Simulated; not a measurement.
# CH8AlBOSi: single points with varied inputs

How do the results and run time of CH8AlBOSi respond when the settings are drawn wide?

Computed with an electronic-structure code, Gaussian basis. Level: the settings change from run to run.

### 1 The molecule

The structure was relaxed beforehand with PBE0-D4 in a triple-zeta def2 set.

13 atoms, charge 0, spin multiplicity 1.

Atoms are counted from 1 here; the program's logs count them from 0.

Bond lengths: B1–Si2 1.856 Å, B1–Al3 2.209 Å, B1–H6 1.225 Å, B1–H7 1.195 Å, Si2–Al3 2.734 Å, Si2–H8 1.487 Å, Si2–H9 1.484 Å, Al3–C4 1.940 Å, Al3–O5 1.698 Å, C4–H10 1.095 Å, C4–H11 1.094 Å, C4–H12 1.093 Å, O5–H13 0.956 Å. Angles: Si2–B1–Al3 84.1°, Si2–B1–H6 120.0°, Si2–B1–H7 121.3°, Al3–B1–H6 70.1°, Al3–B1–H7 109.0°, H6–B1–H7 118.2°, B1–Si2–Al3 53.5°, B1–Si2–H8 125.3°, B1–Si2–H9 123.6°, Al3–Si2–H8 93.6°, Al3–Si2–H9 121.7°, H8–Si2–H9 110.6°, B1–Al3–Si2 42.5°, B1–Al3–C4 125.4°, B1–Al3–O5 112.5°, Si2–Al3–C4 107.0°, Si2–Al3–O5 130.9°, C4–Al3–O5 118.3° and more.

### 2 CAM-B3LYP/cc-pVDZ

Options: unrestricted orbitals.

in.yaml

```yaml
crystal:
  periodic: [false, false, false]
  atoms:
    - {symbol: B, position_ang: [-0.472049, 1.352173, 1.085984]}
    - {symbol: Si, position_ang: [-1.796377, 1.070851, -0.184092]}
    - {symbol: Al, position_ang: [0.691872, -0.061526, -0.148663]}
    - {symbol: C, position_ang: [0.439635, -1.985022, -0.193458]}
    - {symbol: O, position_ang: [2.205091, 0.562459, -0.601044]}
    - {symbol: H, position_ang: [-0.078657, 0.420420, 1.776759]}
    - {symbol: H, position_ang: [0.117712, 2.389030, 1.149316]}
    - {symbol: H, position_ang: [-2.485056, -0.222273, -0.436725]}
    - {symbol: H, position_ang: [-2.180763, 2.075425, -1.205842]}
    - {symbol: H, position_ang: [0.297797, -2.330548, -1.222299]}
    - {symbol: H, position_ang: [1.317277, -2.504219, 0.202160]}
    - {symbol: H, position_ang: [-0.433985, -2.300205, 0.382457]}
    - {symbol: H, position_ang: [2.397905, 1.498534, -0.589752]}
basis:
  gaussian: {orbitals: cc-pVDZ}
magnetization: {spin_polarized: true, initial_magnetization: 0}
hamiltonian: {xc: {name: CAM-B3LYP}}
```

Started as:

```bash
$ dft run in.yaml --threads 4 --pin off --events-out ev --progress --plain --max-ram 10444MiB
```

Standard output:

```text
Functional definition: CAM-B3LYP
  name "CAM-B3LYP"
  cite "Yanai, Tew & Handy, Chem. Phys. Lett. 393, 51 (2004) doi:10.1016/j.cplett.2004.06.011"
  cite "Iikura, Tsuneda, Yanai & Hirao, J. Chem. Phys. 115, 3540 (2001) doi:10.1063/1.1383587"
  cite "Becke, Phys. Rev. A 38, 3098 (1988) doi:10.1103/PhysRevA.38.3098"
  cite "Lee, Yang & Parr, Phys. Rev. B 37, 785 (1988) doi:10.1103/PhysRevB.37.785"
  cite "Vosko, Wilk & Nusair, Can. J. Phys. 58, 1200 (1980) doi:10.1139/p80-159"
  parameter alpha = 0.19
  parameter beta = 0.46
  parameter omega = 0.33/bohr
  parameter ac = 0.81
  # Exact exchange under (alpha + beta erf(omega r))/r, Becke's under what is left of 1/r.
  exchange = (1 - alpha - beta)*b88_x + beta*b88_x_sr(omega) + alpha*exact_x + beta*exact_x_lr(omega)
  correlation = (1 - ac)*vwn5_c + ac*lyp_c
1100 factors; integrals over basis functions are off by at most 1.4e-3 eV
428 factors; integrals over basis functions are off by at most 1.3e-5 eV
mean field evaluation 1: about -18354.6246 eV, gradient 4.6e1 eV
mean field evaluation 2: about -18348.7750 eV, gradient 6.1e1 eV
mean field evaluation 4: about -18363.7919 eV, gradient 2.2e0 eV
mean field evaluation 8: about -18363.9677 eV, gradient 1.2e-1 eV
mean field evaluation 16: about -18363.9678 eV, gradient 7.4e-5 eV
mean field -18363.96784053 eV, -674.8633705949 hartree, gradient 7.4e-5 eV, S^2 0.000000; 0 other end points of the search recorded, 0 dependent functions left out
reference -18363.96798699 eV, -674.8633759774 hartree; 27, 27 occupied and 91, 91 virtual orbitals, 1100 factors
Total energy: -18363.96798699 eV, -674.8633759774 hartree
```

It took 1.9 s on 4 threads of Intel Xeon 6975P-C, shared host; peak memory 0.44 GiB.

⟨S²⟩ 0.000.

### 3 RPBE/aug-cc-pVTZ

This run has a grid of angular degree 11, D3(BJ) with three-body dispersion.

Changes to in.yaml since step 2:

```diff
@@ -17,4 +17,3 @@
 basis:
-  gaussian: {orbitals: cc-pVDZ}
-magnetization: {spin_polarized: true, initial_magnetization: 0}
-hamiltonian: {xc: {name: CAM-B3LYP}}
+  gaussian: {orbitals: aug-cc-pVTZ, final_grid: {core_spheres: 5, valence_spheres: 4, degree: 11}}
+hamiltonian: {xc: {name: RPBE}, dispersion: d3bjatm}
```

Same command.

Standard output:

```text
Functional definition: RPBE
  name "RPBE"
  cite "Hammer, Hansen & Nørskov, Phys. Rev. B 59, 7413 (1999) doi:10.1103/PhysRevB.59.7413"
  cite "Perdew, Burke & Ernzerhof, Phys. Rev. Lett. 77, 3865 (1996) doi:10.1103/PhysRevLett.77.3865"
  parameter kappa = 0.804
  parameter beta = 0.06672455060314922
  exchange = rpbe_x(kappa = kappa, mu = beta*pi^2/3)
  correlation = pbe_c(beta = beta)
1849 factors; their error is unknown
mean field evaluation 1: about -18342.4128 eV, gradient 1.0e2 eV
mean field evaluation 2: about -18212.9486 eV, gradient 2.2e2 eV
mean field evaluation 4: about -18365.8736 eV, gradient 2.4e1 eV
mean field evaluation 8: about -18367.1485 eV, gradient 5.9e-1 eV
mean field evaluation 16: about -18367.1154 eV, gradient 7.0e-3 eV
mean field -18367.11544796 eV, -674.9790430345 hartree, gradient 7.9e-5 eV, S^2 0.000000; 0 other end points of the search recorded, 0 dependent functions left out
reference -18367.11555561 eV, -674.9790469907 hartree; 27, 27 occupied and 395, 395 virtual orbitals, 1849 factors
Total energy: -18368.85113863 eV, -675.0428284902 hartree
```

Run time: 2 s. Hardware: 4 threads of Intel Xeon 6975P-C, shared host; peak memory 0.93 GiB.

### 4 r2SCANh/x2c-TZVPPall

Set apart from the defaults: charge -1, multiplicity 2, D4 dispersion.

Changes to in.yaml since step 3:

```diff
@@ -17,3 +17,6 @@
 basis:
-  gaussian: {orbitals: aug-cc-pVTZ, final_grid: {core_spheres: 5, valence_spheres: 4, degree: 11}}
-hamiltonian: {xc: {name: RPBE}, dispersion: d3bjatm}
+  gaussian: {orbitals: x2c-TZVPPall}
+total_charge: -1
+magnetization: {spin_polarized: true, initial_magnetization: 1}
+hamiltonian: {xc: {name: r2SCANh}, dispersion: d4}
+output: {forces: true}
```

Same command.

Standard output:

```text
Functional definition: r2SCANh
  name "r2SCANh"
  cite "Bursch, Neugebauer, Ehlert & Grimme, J. Chem. Phys. 156, 134105 (2022) doi:10.1063/5.0086040"
  cite "Furness, Kaplan, Ning, Perdew & Sun, J. Phys. Chem. Lett. 11, 8208 (2020) doi:10.1021/acs.jpclett.0c02405"
  cite "Furness, Kaplan, Ning, Perdew & Sun, J. Phys. Chem. Lett. 11, 9248 (2020) doi:10.1021/acs.jpclett.0c03077"
  parent r2scan
  parameter a = 0.1
  parameter k0 = 0.174
  parameter k1 = 0.065
  parameter a1 = 4.9479
  exchange = (1 - a)*r2scan_x(k0 = k0, k1 = k1, a1 = a1) + a*exact_x
  correlation = r2scan_c
1542 factors; their error is unknown
mean field evaluation 1: about -18385.2516 eV, gradient 4.6e1 eV
mean field evaluation 2: about -18376.3051 eV, gradient 6.0e1 eV
mean field evaluation 4: about -18395.2383 eV, gradient 3.8e0 eV
mean field evaluation 8: about -18395.3130 eV, gradient 2.3e-1 eV
mean field evaluation 16: about -18395.3098 eV, gradient 2.6e-3 eV
mean field -18395.30975469 eV, -676.0151646960 hartree, gradient 7.7e-5 eV, S^2 0.762767; 2 other end points of the search recorded, 0 dependent functions left out
the calculation of the forces begins
reference -18395.30977291 eV, -676.0151653655 hartree; 28, 27 occupied and 261, 262 virtual orbitals, 1542 factors
Total energy: -18395.39816692 eV, -676.0184137855 hartree
Relativity: scalar
Atom 0 at    -0.472049     1.352173     1.085984 Å, force     1.407565    -0.465446     0.970309 eV/Å
Atom 1 at    -1.796377     1.070851    -0.184092 Å, force    -0.526177    -0.546151    -1.178279 eV/Å
Atom 2 at     0.691872    -0.061526    -0.148663 Å, force    -1.601635     1.443975     0.308672 eV/Å
Atom 3 at     0.439635    -1.985022    -0.193458 Å, force     0.251488    -0.409832    -0.075600 eV/Å
Atom 4 at     2.205091     0.562459    -0.601044 Å, force     1.135651     0.006970    -0.600749 eV/Å
Atom 5 at    -0.078657     0.420420     1.776759 Å, force    -0.245906     0.113428     0.400267 eV/Å
Atom 6 at     0.117712     2.389030     1.149316 Å, force     0.069865     0.141588     0.125769 eV/Å
Atom 7 at    -2.485056    -0.222273    -0.436725 Å, force    -0.244004     0.009682     0.042314 eV/Å
Atom 8 at    -2.180763     2.075425    -1.205842 Å, force    -0.012610     0.017301    -0.164234 eV/Å
Atom 9 at     0.297797    -2.330548    -1.222299 Å, force    -0.005406    -0.023690     0.084849 eV/Å
Atom 10 at     1.317277    -2.504219     0.202160 Å, force    -0.005392    -0.135248     0.020611 eV/Å
Atom 11 at    -0.433985    -2.300205     0.382457 Å, force     0.047291     0.087859    -0.042148 eV/Å
Atom 12 at     2.397905     1.498534    -0.589752 Å, force    -0.270730    -0.240434     0.108220 eV/Å
Dipole moment:     0.576234    -0.428628    -0.303690 e Å
```

Run time: 11 s. Hardware: 4 threads of Intel Xeon 6975P-C, shared host; peak memory 1.2 GiB.

Largest force 2.178 eV/Å, ⟨S²⟩ 0.763.

### 5 r2SCANh/cc-pVTZ-DK

Set apart from the defaults: a grid of angular degree 47, finite nuclei, a point charge of 0.50 e beside it, D3(BJ) with three-body dispersion.

Changes to in.yaml since step 4:

```diff
@@ -17,6 +17,3 @@
 basis:
-  gaussian: {orbitals: x2c-TZVPPall}
-total_charge: -1
-magnetization: {spin_polarized: true, initial_magnetization: 1}
-hamiltonian: {xc: {name: r2SCANh}, dispersion: d4}
-output: {forces: true}
+  gaussian: {orbitals: cc-pVTZ-DK, final_grid: {core_spheres: 20, valence_spheres: 16, degree: 47}, nuclear_model: gaussian, point_charges: [{charge: 0.50, position_ang: [5.415, 0.709, 0.200]}]}
+hamiltonian: {xc: {name: r2SCANh}, dispersion: d3bjatm}
```

The command is unchanged.

Standard output:

```text
Functional definition: r2SCANh
  name "r2SCANh"
  cite "Bursch, Neugebauer, Ehlert & Grimme, J. Chem. Phys. 156, 134105 (2022) doi:10.1063/5.0086040"
  cite "Furness, Kaplan, Ning, Perdew & Sun, J. Phys. Chem. Lett. 11, 8208 (2020) doi:10.1021/acs.jpclett.0c02405"
  cite "Furness, Kaplan, Ning, Perdew & Sun, J. Phys. Chem. Lett. 11, 9248 (2020) doi:10.1021/acs.jpclett.0c03077"
  parent r2scan
  parameter a = 0.1
  parameter k0 = 0.174
  parameter k1 = 0.065
  parameter a1 = 4.9479
  exchange = (1 - a)*r2scan_x(k0 = k0, k1 = k1, a1 = a1) + a*exact_x
  correlation = r2scan_c
1564 factors; their error is unknown
mean field evaluation 1: about -18379.4325 eV, gradient 8.5e1 eV
mean field evaluation 2: about -18347.8731 eV, gradient 1.4e2 eV
mean field evaluation 4: about -18394.7477 eV, gradient 9.7e0 eV
mean field evaluation 8: about -18394.9799 eV, gradient 3.7e-1 eV
mean field evaluation 16: about -18394.9841 eV, gradient 7.9e-4 eV
mean field -18394.98410650 eV, -676.0031973459 hartree, gradient 2.9e-5 eV, S^2 0.000000; 0 other end points of the search recorded, 0 dependent functions left out
reference -18394.98412103 eV, -676.0031978800 hartree; 27, 27 occupied and 243, 243 virtual orbitals, 1564 factors
Total energy: -18395.07351380 eV, -676.0064830036 hartree
Relativity: scalar
```

It took 4.2 s on 4 threads of Intel Xeon 6975P-C, shared host; peak memory 0.63 GiB.

### 6 PBE-QIDH/6-31++G**

Set apart from the defaults: finite nuclei, the search for lower states set to off.

Changes to in.yaml since step 5:

```diff
@@ -17,3 +17,5 @@
 basis:
-  gaussian: {orbitals: cc-pVTZ-DK, final_grid: {core_spheres: 20, valence_spheres: 16, degree: 47}, nuclear_model: gaussian, point_charges: [{charge: 0.50, position_ang: [5.415, 0.709, 0.200]}]}
-hamiltonian: {xc: {name: r2SCANh}, dispersion: d3bjatm}
+  gaussian: {orbitals: "6-31++G**", nuclear_model: gaussian}
+hamiltonian: {xc: {name: PBE-QIDH}}
+scf: {lower_state_search: off}
+output: {forces: true}
```

Launched as before.

Standard output:

```text
Functional definition: PBE-QIDH
  name "PBE-QIDH"
  cite "Brémond, Sancho-García, Pérez-Jiménez & Adamo, J. Chem. Phys. 141, 031101 (2014) doi:10.1063/1.4890314"
  cite "Perdew, Burke & Ernzerhof, Phys. Rev. Lett. 77, 3865 (1996) doi:10.1103/PhysRevLett.77.3865"
  parameter a = 3^(-1/3)
  parameter c = 1/3
  exchange = (1 - a)*pbe_x + a*exact_x
  correlation = (1 - c)*pbe_c + c*(mp2_os + mp2_ss)
these checks for a lower state are left out or cut short: starts, cluster_reference, orbital_swaps, neighbouring_geometries, increment
1328 factors; integrals over basis functions are off by at most 1.3e-3 eV
mean field evaluation 1: about -18333.5745 eV, gradient 6.0e1 eV
mean field evaluation 2: about -18333.6261 eV, gradient 6.0e1 eV
mean field evaluation 4: about -18341.5440 eV, gradient 6.7e0 eV
mean field evaluation 8: about -18341.6529 eV, gradient 3.1e-1 eV
mean field evaluation 16: about -18341.6534 eV, gradient 2.2e-4 eV
mean field -18341.65344850 eV, -674.0433318132 hartree, gradient 8.5e-6 eV, S^2 0.000000; 0 other end points of the search recorded, 0 dependent functions left out
13 core orbitals not correlated: weight in the atoms' cores, before any rotation towards them, 1.000 or more for the frozen orbitals, at most 0.000 for the correlated occupied ones
reference -18341.65348286 eV, -674.0433330757 hartree; 14, 14 occupied and 124, 124 virtual orbitals, 1328 factors
second order -18.69229684 eV of doubles, -0.00000000 eV of singles
the calculation of the forces begins
Total energy: -18347.88424847 eV, -674.2723094886 hartree
Atom 0 at    -0.472049     1.352173     1.085984 Å, force     0.163701    -0.030601     0.141857 eV/Å
Atom 1 at    -1.796377     1.070851    -0.184092 Å, force    -0.109439    -0.070550    -0.190370 eV/Å
Atom 2 at     0.691872    -0.061526    -0.148663 Å, force    -0.487806    -0.112078     0.124799 eV/Å
Atom 3 at     0.439635    -1.985022    -0.193458 Å, force    -0.023251    -0.174067    -0.002464 eV/Å
Atom 4 at     2.205091     0.562459    -0.601044 Å, force     0.390390     0.308905    -0.098303 eV/Å
Atom 5 at    -0.078657     0.420420     1.776759 Å, force    -0.041364     0.112899    -0.109330 eV/Å
Atom 6 at     0.117712     2.389030     1.149316 Å, force    -0.064640    -0.095540    -0.007797 eV/Å
Atom 7 at    -2.485056    -0.222273    -0.436725 Å, force     0.072064     0.154914     0.037008 eV/Å
Atom 8 at    -2.180763     2.075425    -1.205842 Å, force     0.055076    -0.117677     0.112568 eV/Å
Atom 9 at     0.297797    -2.330548    -1.222299 Å, force     0.016114     0.035624     0.110693 eV/Å
Atom 10 at     1.317277    -2.504219     0.202160 Å, force    -0.099899     0.058417    -0.042022 eV/Å
Atom 11 at    -0.433985    -2.300205     0.382457 Å, force     0.093985     0.022446    -0.057356 eV/Å
Atom 12 at     2.397905     1.498534    -0.589752 Å, force     0.035068    -0.092692    -0.019283 eV/Å
Dipole moment:    -0.249748     0.092767    -0.107385 e Å
Checks for a lower state left out: starts, cluster_reference, orbital_swaps, neighbouring_geometries, increment
```

Wall time 5.5 s (4 threads of Intel Xeon 6975P-C, shared host); peak memory 0.54 GiB.

Largest force 0.516 eV/Å, dipole 1.38 D.

### 7 CCSD/def2-SVPD

This run has 4 DIIS vectors, the search for lower states set to light.

Changes to in.yaml since step 6:

```diff
@@ -17,5 +17,5 @@
 basis:
-  gaussian: {orbitals: "6-31++G**", nuclear_model: gaussian}
-hamiltonian: {xc: {name: PBE-QIDH}}
-scf: {lower_state_search: off}
-output: {forces: true}
+  gaussian: {orbitals: def2-SVPD}
+hamiltonian: {xc: {name: HF}}
+correlation: {method: ccsd, diis_vectors: 4}
+scf: {lower_state_search: light}
```

The command is unchanged.

Standard output:

```text
Functional definition: HF
  name "HF"
  cite "Fock, Z. Phys. 61, 126 (1930) doi:10.1007/BF01340294"
  parent pbe
  exchange = exact_x
  correlation = 0
1696 factors; integrals over basis functions are off by at most 1.2e-3 eV
mean field evaluation 1: about -18299.1808 eV, gradient 4.5e1 eV
mean field evaluation 2: about -18299.3138 eV, gradient 4.5e1 eV
mean field evaluation 4: about -18304.3018 eV, gradient 4.4e0 eV
mean field evaluation 8: about -18304.3899 eV, gradient 3.0e-1 eV
mean field evaluation 16: about -18299.1798 eV, gradient 4.5e1 eV
mean field -18304.39076311 eV, -672.6739533827 hartree, gradient 9.3e-7 eV, S^2 0.000000; 0 other end points of the search recorded, 0 dependent functions left out
13 core orbitals not correlated: weight in the atoms' cores, before any rotation towards them, 1.000 or more for the frozen orbitals, at most 0.000 for the correlated occupied ones
reference -18304.39076311 eV, -672.6739533827 hartree; 14, 14 occupied and 148, 148 virtual orbitals, 1696 factors
second order -17.20880373 eV of doubles, -0.00000000 eV of singles
cycle   1  -18.20521137 eV  change    -1.0e0 eV  update   1.1e-1
cycle   2  -18.71996815 eV  change   -5.1e-1 eV  update   3.5e-2
cycle   3  -18.84887076 eV  change   -1.3e-1 eV  update   1.9e-2
cycle   4  -18.84843567 eV  change    4.4e-4 eV  update   5.1e-3
cycle   5  -18.84532529 eV  change    3.1e-3 eV  update   2.4e-3
cycle   6  -18.84516240 eV  change    1.6e-4 eV  update   8.1e-4
cycle   7  -18.84478480 eV  change    3.8e-4 eV  update   3.3e-4
cycle   8  -18.84490190 eV  change   -1.2e-4 eV  update   1.6e-4
cycle   9  -18.84501379 eV  change   -1.1e-4 eV  update   6.2e-5
cycle  10  -18.84508183 eV  change   -6.8e-5 eV  update   2.8e-5
cycle  11  -18.84510984 eV  change   -2.8e-5 eV  update   1.3e-5
cycle  12  -18.84511867 eV  change   -8.8e-6 eV  update   5.7e-6
Total energy: -18323.23588179 eV, -673.3664987203 hartree
```

Run time: 7.5 s. Hardware: 4 threads of Intel Xeon 6975P-C, shared host; peak memory 1.8 GiB.

T1 0.014.

### 8 B3LYP/aug-cc-pVDZ

Set apart from the defaults: a grid of angular degree 11, D3(BJ) dispersion.

Changes to in.yaml since step 7:

```diff
@@ -17,5 +17,4 @@
 basis:
-  gaussian: {orbitals: def2-SVPD}
-hamiltonian: {xc: {name: HF}}
-correlation: {method: ccsd, diis_vectors: 4}
-scf: {lower_state_search: light}
+  gaussian: {orbitals: aug-cc-pVDZ, final_grid: {core_spheres: 5, valence_spheres: 4, degree: 11}}
+hamiltonian: {xc: {name: B3LYP}, dispersion: d3bj}
+output: {forces: true}
```

Same command.

Standard output:

```text
Functional definition: B3LYP
  name "B3LYP"
  cite "Stephens, Devlin, Chabalowski & Frisch, J. Phys. Chem. 98, 11623 (1994) doi:10.1021/j100096a001"
  cite "Becke, Phys. Rev. A 38, 3098 (1988) doi:10.1103/PhysRevA.38.3098"
  cite "Lee, Yang & Parr, Phys. Rev. B 37, 785 (1988) doi:10.1103/PhysRevB.37.785"
  cite "Vosko, Wilk & Nusair, Can. J. Phys. 58, 1200 (1980) doi:10.1139/p80-159"
  parameter a0 = 0.2
  parameter ax = 0.72
  parameter ac = 0.81
  exchange = (1 - a0 - ax)*slater_x + ax*b88_x + a0*exact_x
  correlation = (1 - ac)*vwn_rpa_c + ac*lyp_c
1906 factors; integrals over basis functions are off by at most 1.1e-3 eV
mean field evaluation 1: about -18348.7617 eV, gradient 9.0e1 eV
mean field evaluation 2: about -18305.2408 eV, gradient 1.6e2 eV
mean field evaluation 4: about -18367.4098 eV, gradient 1.1e1 eV
mean field evaluation 8: about -18367.7720 eV, gradient 1.4e0 eV
mean field evaluation 16: about -18367.7780 eV, gradient 3.5e-4 eV
mean field -18367.77802610 eV, -675.0033923319 hartree, gradient 1.6e-5 eV, S^2 0.000000; 0 other end points of the search recorded, 0 dependent functions left out
the calculation of the forces begins
reference -18367.77846156 eV, -675.0034083351 hartree; 27, 27 occupied and 168, 168 virtual orbitals, 1906 factors
Total energy: -18368.29186045 eV, -675.0222753961 hartree
Atom 0 at    -0.472049     1.352173     1.085984 Å, force     0.145436    -0.013552     0.227282 eV/Å
Atom 1 at    -1.796377     1.070851    -0.184092 Å, force    -0.217224     0.015188    -0.020766 eV/Å
Atom 2 at     0.691872    -0.061526    -0.148663 Å, force    -0.618711    -0.252939     0.021994 eV/Å
Atom 3 at     0.439635    -1.985022    -0.193458 Å, force     0.006919     0.106661     0.037700 eV/Å
Atom 4 at     2.205091     0.562459    -0.601044 Å, force     0.720096     0.012041    -0.153983 eV/Å
Atom 5 at    -0.078657     0.420420     1.776759 Å, force    -0.066185     0.028056     0.034495 eV/Å
Atom 6 at     0.117712     2.389030     1.149316 Å, force     0.022535     0.127672     0.037062 eV/Å
Atom 7 at    -2.485056    -0.222273    -0.436725 Å, force    -0.063487    -0.119040    -0.021217 eV/Å
Atom 8 at    -2.180763     2.075425    -1.205842 Å, force    -0.021671     0.084358    -0.095135 eV/Å
Atom 9 at     0.297797    -2.330548    -1.222299 Å, force    -0.065769    -0.115891    -0.201177 eV/Å
Atom 10 at     1.317277    -2.504219     0.202160 Å, force     0.202247    -0.151422     0.084073 eV/Å
Atom 11 at    -0.433985    -2.300205     0.382457 Å, force    -0.145374    -0.029812     0.081261 eV/Å
Atom 12 at     2.397905     1.498534    -0.589752 Å, force     0.101188     0.308679    -0.031589 eV/Å
Dipole moment:    -0.222246     0.049660    -0.091119 e Å
```

Run time: 2.6 s. Hardware: 4 threads of Intel Xeon 6975P-C, shared host; peak memory 0.64 GiB.

Largest force 0.736 eV/Å, dipole 1.18 D.

[end of part 1 of 2]
